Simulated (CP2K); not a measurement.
# HBr (hydrogen bromide): revPBE-D3(BJ)/TZV2P-MOLOPT-PBE-GTH (core potential)

Aim: the vertical singlet–triplet gap of HBr (hydrogen bromide) at revPBE-D3(BJ)/TZV2P-MOLOPT-PBE-GTH (core potential), from 2 runs. 

Program for the calculation: CP2K 2026.2.

4 further runs of the same task are left out: 2 that didn't finish, 2 set aside as unsound or not needed.

**Experimental background.**

NIST CCCBDB quotes, for the gas: dipole moment 0.83 D.

The runs below are set against these values where they give the same quantity.

## Step 1: The structure to begin with

HBr: 2 atoms, total charge 0, spin state singlet. SMILES: `Br`. The coordinates come from a PBE0-D4/def2-TZVP relaxation.

Bond lengths: Br1–H2 1.420 Å.

## Step 2: A single-point energy at revPBE-D3(BJ)/TZV2P-MOLOPT-PBE-GTH (core potential)

The input, qs.inp:

```
&FORCE_EVAL
 METHOD QS
 &DFT
  BASIS_SET_FILE_NAME BASIS_MOLOPT_UZH
  POTENTIAL_FILE_NAME POTENTIAL_UZH
  &QS
   METHOD GPW
   EPS_DEFAULT 1.0E-10
  &END QS
  &MGRID
   CUTOFF 400
   REL_CUTOFF 50
   NGRIDS 4
  &END MGRID
  &POISSON
   PERIODIC NONE
   POISSON_SOLVER MULTIPOLE
  &END POISSON
  &SCF
   SCF_GUESS ATOMIC
   EPS_SCF 1.0E-06
   MAX_SCF 150
   ADDED_MOS 3
   &DIAGONALIZATION
    ALGORITHM STANDARD
   &END DIAGONALIZATION
   &MIXING
    METHOD DIRECT_P_MIXING
    ALPHA 0.4
   &END MIXING
  &END SCF
  &XC
   &XC_FUNCTIONAL
    &PBE
     PARAMETRIZATION REVPBE
    &END PBE
   &END XC_FUNCTIONAL
   &VDW_POTENTIAL
    POTENTIAL_TYPE PAIR_POTENTIAL
    &PAIR_POTENTIAL
     TYPE DFTD3(BJ)
     PARAMETER_FILE_NAME dftd3.dat
     REFERENCE_FUNCTIONAL revPBE
     R_CUTOFF 15
    &END PAIR_POTENTIAL
   &END VDW_POTENTIAL
  &END XC
  &PRINT
   &MOMENTS
    PERIODIC F
    REFERENCE COM
    MAX_MOMENT 1
   &END MOMENTS
   &MO ON
    ENERGIES T
    OCCUPATION_NUMBERS T
    NDIGITS 6
    &EACH
     QS_SCF 0
    &END EACH
    ADD_LAST NUMERIC
   &END MO
   &HIRSHFELD OFF
   &END HIRSHFELD
  &END PRINT
 &END DFT
 &SUBSYS
  &CELL
   ABC 8.2 7.4 7.6
   PERIODIC NONE
  &END CELL
  &COORD
   Br    -0.603220     0.217960    -0.305050
   H      0.603220    -0.217960     0.305050
  &END COORD
  &TOPOLOGY
   &CENTER_COORDINATES
   &END CENTER_COORDINATES
  &END TOPOLOGY
  &KIND Br
   BASIS_SET TZV2P-MOLOPT-PBE-GTH-q7
   POTENTIAL GTH-PBE-q7
  &END KIND
  &KIND H
   BASIS_SET TZV2P-MOLOPT-PBE-GTH-q1
   POTENTIAL GTH-PBE-q1
  &END KIND
 &END SUBSYS
&END FORCE_EVAL

&GLOBAL
 PROJECT qs
 RUN_TYPE ENERGY
 PRINT_LEVEL MEDIUM
&END GLOBAL
```

Command:

```bash
$ OMP_NUM_THREADS=1 cp2k.psmp -i qs.inp -o qs.out
```

Log:

```text
CP2K| version string:                                       CP2K version 2026.2
[...]
 GLOBAL| Method name                                                        CP2K
[...]
 GLOBAL| Run type                                                         ENERGY
[...]
 DFT| Spin restricted Kohn-Sham (RKS) calculation                            RKS
 DFT| Multiplicity                                                             1
[...]
 DFT| Charge                                                                   0
[...]
 FUNCTIONAL| PBE:
[...]
 QS| Method:                                                                 GPW
[...]
 QS| Density cutoff [a.u.]:                                                200.0
[...]
 QS| Relative density cutoff [a.u.]:                                        25.0
[...]
                             - Atoms:                                          2
[...]
                             - Spherical basis functions:                     43
[...]
 Number of electrons:                                                          8
[...]
     1 P_Mix/Diag. 0.40E+00    0.4     0.69086741       -13.9741834026 -1.40E+01
[...]
    11 DIIS/Diag.  0.86E-06    0.4     0.00000039       -14.0359524827 -1.08E-11
  *** SCF run converged in    11 steps ***
[...]
  Overlap energy of the core charge distribution:               0.00000166827891
  Self energy of the core charge distribution:                -29.02729177556634
  Core Hamiltonian energy:                                      6.65357481481429
  Hartree energy:                                              11.29727319361322
  Exchange-correlation energy:                                 -2.95849730581954
  Dispersion energy:                                           -0.00101307802054
  Total energy:                                               -14.03595248269999
[...]
                     Mulliken Population Analysis
 #  Atom  Element  Kind  Atomic population                           Net charge
       1     Br       1          7.064638                             -0.064638
       2     H        2          0.935362                              0.064638
 # Total charge                              8.000000                 -0.000000
[...]
  Dipole moment [Debye]
    X=  0.6783897E+00 Y= -0.2469534E+00 Z=  0.3447889E+00  Total=      0.8000487
 ENERGY| Total FORCE_EVAL ( QS ) energy [hartree]            -14.035952482699990
[...]
```

Wall time 5.4 s (1 thread of Arm Neoverse V2, shared host); peak memory 0.45 GiB.

## Step 3: The triplet

The input, job.inp:

```
&GLOBAL
    PROJECT_NAME job
    RUN_TYPE ENERGY
    PRINT_LEVEL MEDIUM
&END GLOBAL

&FORCE_EVAL
    METHOD QUICKSTEP
    &DFT
        BASIS_SET_FILE_NAME BASIS_MOLOPT_UZH
        POTENTIAL_FILE_NAME POTENTIAL_UZH
        CHARGE 0
        MULTIPLICITY 3
        LSD T
        &QS
            METHOD GPW
            EPS_DEFAULT 1.0E-10
        &END QS
        &MGRID
            CUTOFF 400
            REL_CUTOFF 50
            NGRIDS 4
        &END MGRID
        &POISSON
            PERIODIC NONE
            POISSON_SOLVER MULTIPOLE
        &END POISSON
        &SCF
            SCF_GUESS ATOMIC
            EPS_SCF 1.0E-06
            MAX_SCF 30
            &OT ON
                MINIMIZER CG
                PRECONDITIONER FULL_SINGLE_INVERSE
            &END OT
            &OUTER_SCF
                EPS_SCF 1.0E-06
                MAX_SCF 8
            &END OUTER_SCF
        &END SCF
        &XC
            &XC_FUNCTIONAL
                &PBE
                    PARAMETRIZATION REVPBE
                &END PBE
            &END XC_FUNCTIONAL
            &VDW_POTENTIAL
                POTENTIAL_TYPE PAIR_POTENTIAL
                &PAIR_POTENTIAL
                    TYPE DFTD3(BJ)
                    PARAMETER_FILE_NAME dftd3.dat
                    REFERENCE_FUNCTIONAL revPBE
                    R_CUTOFF 15
                &END PAIR_POTENTIAL
            &END VDW_POTENTIAL
        &END XC
        &PRINT
            &MOMENTS
                PERIODIC F
                REFERENCE COM
                MAX_MOMENT 1
            &END MOMENTS
            &MO_CUBES
                NLUMO 5
                NHOMO -1
                WRITE_CUBE F
            &END MO_CUBES
            &HIRSHFELD OFF
            &END HIRSHFELD
        &END PRINT
    &END DFT
    &SUBSYS
        &CELL
            ABC [angstrom] 8.2 7.4 7.6
            PERIODIC NONE
        &END CELL
        &COORD
            Br     3.496780     3.917960     3.494950
            H      4.703220     3.482040     4.105050
        &END COORD
        &KIND Br
            BASIS_SET TZV2P-MOLOPT-PBE-GTH-q7
            POTENTIAL GTH-PBE-q7
        &END KIND
        &KIND H
            BASIS_SET TZV2P-MOLOPT-PBE-GTH-q1
            POTENTIAL GTH-PBE-q1
        &END KIND
    &END SUBSYS
&END FORCE_EVAL
```

Command:

```bash
$ OMP_NUM_THREADS=1 cp2k.psmp -i job.inp > job.out 2>&1
```

Log:

```text
CP2K| version string:                                       CP2K version 2026.2
[...]
 GLOBAL| Method name                                                        CP2K
[...]
 GLOBAL| Run type                                                         ENERGY
[...]
 DFT| Spin unrestricted (spin-polarized) Kohn-Sham calculation               UKS
 DFT| Multiplicity                                                             3
[...]
 DFT| Charge                                                                   0
[...]
 FUNCTIONAL| PBE:
[...]
 QS| Method:                                                                 GPW
[...]
 QS| Density cutoff [a.u.]:                                                200.0
[...]
 QS| Relative density cutoff [a.u.]:                                        25.0
[...]
                             - Atoms:                                          2
[...]
                             - Spherical basis functions:                     43
[...]
 Number of electrons:                                                          5
[...]
     1 OT CG       0.80E-01    0.7     0.09076703       -13.4608019023 -1.35E+01
[...]
    15 OT CG       0.10E+00    0.7     0.00000062       -13.8046993573 -4.35E-11
  *** SCF run converged in    15 steps ***
[...]
  Overlap energy of the core charge distribution:               0.00000166827891
  Self energy of the core charge distribution:                -29.02729177556634
  Core Hamiltonian energy:                                      6.86702689498640
  Hartree energy:                                              11.32716976443104
  Exchange-correlation energy:                                 -2.97059283141710
  Dispersion energy:                                           -0.00101307802054
  Total energy:                                               -13.80469935730763
[...]
                     Mulliken Population Analysis
 #  Atom  Element  Kind  Atomic population (alpha,beta) Net charge  Spin moment
       1     Br       1         3.912747     2.692030     0.395223     1.220718
       2     H        2         1.087253     0.307970    -0.395223     0.779282
 # Total charge and spin        5.000000     3.000000     0.000000     2.000000
[...]
  Dipole moment [Debye]
    X= -0.7133427E+00 Y=  0.2573584E+00 Z= -0.3601352E+00  Total=      0.8395169
[...]
 HOMO - LUMO gap [eV] :    0.522504
 ENERGY| Total FORCE_EVAL ( QS ) energy [hartree]            -13.804699357307632
[...]
```

It took 2 min on 1 thread of Arm Neoverse V2, shared host; peak memory 0.54 GiB.

## Step 4: Outcome

Level: revPBE-D3(BJ)/TZV2P-MOLOPT-PBE-GTH (core potential).

| quantity | value |
| --- | --- |
| singlet: total energy | -14.03595 Eh |
| singlet: dipole moment | 0.80 D |
| singlet: HOMO energy | -7.31 eV |
| singlet: LUMO energy | -0.87 eV |
| singlet: HOMO–LUMO gap | 6.43 eV |
| singlet: dispersion energy | -2.66 kJ/mol |
| triplet: total energy | -13.80470 Eh |
| triplet: dipole moment | 0.84 D |
| triplet: HOMO energy (highest over α and β) | -1.45 eV |
| triplet: dispersion energy | -2.66 kJ/mol |
| triplet: ⟨S²⟩ | 2.004 |
| vertical energy of the triplet above the singlet | 6.293 eV |

In words: At this shape the triplet lies 6.29 eV (145 kcal/mol) above the singlet. At revPBE-D3(BJ)/TZV2P-MOLOPT-PBE-GTH: Experiment gives 0.83 D for the dipole moment (NIST CCCBDB), so the computed value is 0.03 D (4 %) too low.
